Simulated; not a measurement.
# Nb3Cr: which structure is lowest, part 4 of 4

2 trial structures of Nb3Cr are relaxed, then compared.

DFT PBE, scalar-relativistic, plane waves, PAW.

**7. Relaxing cell and atoms (candidate B)**

Contents of input.yaml:

```yaml
crystal:
  lattice:
    - [4.6139187801, 0.0, 0.0]
    - [0.0, 4.6139187801, 0.0]
    - [0.0, 0.0, 4.6139187801]
  atoms:
    - { symbol: Nb, position: [0.5, 0.0, 0.0] }
    - { symbol: Nb, position: [0.0, 0.5, 0.0] }
    - { symbol: Nb, position: [0.0, 0.0, 0.5] }
    - { symbol: Cr, position: [0.0, 0.0, 0.0] }
basis:
  ecutwfc: 420
kpoints:
  mp_grid: { grid: [10, 10, 10] }
hamiltonian:
  xc: pbe
scf:
  occupations: { method: gaussian, width: 0.1 }
output:
  forces: true
  stress: true
  eigenvalues: true
relax:
  adjacent_minimum: "off"
  f_tol: 0.01
  max_steps: 80
  cell: { stress_tol: 0.05 }
```

Command:

```sh
> dft run input.yaml --threads 1 --pin off --max-ram 2560MiB --backend cpu --events-out ev --progress --plain --runs-dir out
```

Log, shortened:

```text
Warning: RAYON_NUM_THREADS=1 ignored (pool sized by the plan → 1); use --threads N
[...]
Pseudopotentials: kind: paw
Pseudopotential: Nb, paw, valence charge 13, recommended cutoff 420 eV (normal), Nb.paw
Pseudopotential: Cr, paw, valence charge 14, recommended cutoff 420 eV (normal), Cr.paw
Functional definition: PBE
[...]
Crystal: 4 atoms, lattice volume = 98.222 Å³
[...]
  cell:  # Å, volume = 98.4350 Å³
    - [4.617247522701125, -1.6033742945216002e-35, -2.407412430484045e-35]
    - [-1.6033742945216002e-35, 4.617247522701125, 0.0]
    - [-2.407412430484045e-35, 0.0, 4.617247522701125]
  atoms:
    - { symbol: Nb, position: [0.5, -8.704688046594591e-39, -3.3969514328176705e-39] }
    - { symbol: Nb, position: [5.944665007430673e-39, 0.5, -3.396951432817406e-39] }
    - { symbol: Nb, position: [-1.4437043589474014e-38, 2.526482628157946e-38, 0.5] }
    - { symbol: Cr, position: [-4.246189291021757e-39, -7.0062123301859e-39, 3.396951432817406e-39] }
```

Wall time 16 s (1 thread of Intel Xeon 6975P-C (Granite Rapids), shared host); peak memory 0.51 GiB.

Relaxation path:

```
step  E - E(step 1) (eV/cell)  largest force component (eV/Å)  pressure (GPa)  volume (Å³)
   1                   0.0000                          0.0000            0.19        98.22
   2                  -0.0001                          0.0000           -0.01        98.44
   3                  -0.0001                          0.0000           -0.01        98.44
```

Step 1 is the start. Step 3 repeats the geometry before it on a plane-wave basis chosen anew for that cell, so its energy need not be comparable with the rows above.

|  | before | after | change |
| --- | --- | --- | --- |
| a (Å) | 4.614 | 4.617 | +0.1 % |
| b (Å) | 4.614 | 4.617 | +0.1 % |
| c (Å) | 4.614 | 4.617 | +0.1 % |
| volume (Å³/atom) | 24.56 | 24.61 | +0.2 % |
| shortest distance (Å) | 2.307 | 2.309 | +0.1 % |
| space group (0.01 Å) | Pm-3m | Pm-3m | same |

The run keeps the 48 symmetry operations of the start, so it could not have lowered the symmetry.

**8. Variant: starting moments, ecutwfc 250 eV, spin_polarized true**

Contents of input.yaml:

```yaml
crystal:
  lattice:
    - [4.6172475227, 0.0, 0.0]
    - [0.0, 4.6172475227, 0.0]
    - [0.0, 0.0, 4.6172475227]
  atoms:
    - { symbol: Nb, position: [0.5, 0.0, 0.0], spin: 0.2 }
    - { symbol: Nb, position: [0.0, 0.5, 0.0], spin: 0.2 }
    - { symbol: Nb, position: [0.0, 0.0, 0.5], spin: 0.2 }
    - { symbol: Cr, position: [0.0, 0.0, 0.0], spin: 0.2 }
basis:
  ecutwfc: "250 eV"
kpoints:
  mp_grid: { grid: [10, 10, 10] }
hamiltonian:
  xc: pbe
scf:
  occupations: { method: gaussian, width: 0.1 }
output:
  forces: true
  eigenvalues: true
  stress: true
magnetization:
  spin_polarized: true
```

Command:

```sh
> dft run input.yaml --threads 1 --pin off --max-ram 2560MiB --backend cpu --events-out ev --progress --plain --runs-dir out
```

Log, shortened:

```text
Warning: basis.ecutwfc = 250 eV is below the records' recommended 420 eV, and the density's cutoff is lower with it unless basis.ecutrho_ratio is high enough to keep the records' density cutoff: compare with a run at a higher cutoff
Warning: RAYON_NUM_THREADS=1 ignored (pool sized by the plan → 1); use --threads N
[...]
[... 4 set-up lines as earlier in the session ...]
[...]
Crystal: 4 atoms, lattice volume = 98.435 Å³
[...]
WARN: the starting moments were not kept: the SCF closed with an absolute magnetisation of 1.9e-4 μB, where they sum to 0.8 μB in size (4 sites). That is at most 0.1 of that sum. Measured as dr2_m measures the in/out step, that magnetisation stands 2.3e-9 eV from none, at or under the [...]
Free energy (F): -17025.226460 eV
[...]
E sigma→0 (E₀):  -17025.204383 eV
Entropy (-TS):   -0.044154 eV (-11.038 meV/atom)
Fermi energy:    10.767275 eV
[...]
--- Forces (eV/Å), atoms counted from 1 ---
  atom   1  Nb     0.00000000    -0.00000000    -0.00000000
  atom   2  Nb     0.00000000     0.00000000    -0.00000000
  atom   3  Nb     0.00000000     0.00000000     0.00000000
  atom   4  Cr    -0.00000000     0.00000000     0.00000000
[...]
--- Stress (GPa, compression-positive) ---
       -2.015090       0.000000       0.000000
        0.000000      -2.015090       0.000000
        0.000000       0.000000      -2.015090
  P = ⅓ Tr σ = -2.0151 GPa (-20.151 kbar)
--- Band table (eV; the first three rows and the last of 112) ---
[...]
```

Run time: 9.2 s. Hardware: 1 thread of Intel Xeon 6975P-C (Granite Rapids), shared host; peak memory 0.49 GiB.

```tsv
run	ending	energy change	pressure (GPa)	gap (eV)	force (eV/Å)	cycles	time
step 7	converged	0	0.0	0.00	0.00	-	16 s
variant	converged	+655.5 meV/atom	-2.0	0.00	0.00	16	9.2 s
```

Changing the spin polarisation and cutoff moves the energy by +655.5 meV/atom, and the pressure goes from 0.0 to -2.0 GPa. The log warns that the cutoff is under what these potentials recommend, so the shift holds truncation error.

**9. What came out**

The summary covers parts 1 to 4.

Formation energies count from the elements, computed with the same settings in runs not shown here.

| candidate | start | space group at the end | atoms | volume (Å³/atom) | energy above the lowest (meV/atom) | gap on the mesh (eV) | formation energy (eV/atom) |
| --- | --- | --- | --- | --- | --- | --- | --- |
| A | structure listed in a database for this formula (Fm-3m, No. 225) | Fm-3m | 4 | 16.47 | 0.0 | 0.00 | +0.090 |
| B | ReO3 type (Pm-3m, No. 221) | Pm-3m | 4 | 24.61 | 1604.0 | 0.00 | +1.694 |

In words: A (Fm-3m) is lowest, 1604 meV/atom under B. The ranking holds among these candidates alone. The lowest formation energy here, +0.09 eV/atom, is positive, so the elements lie lower than the structures tried; another structure of the compound can lie lower. A spin-polarised run here lost its starting moments, which speaks against magnetism, though one start doesn't rule it out.
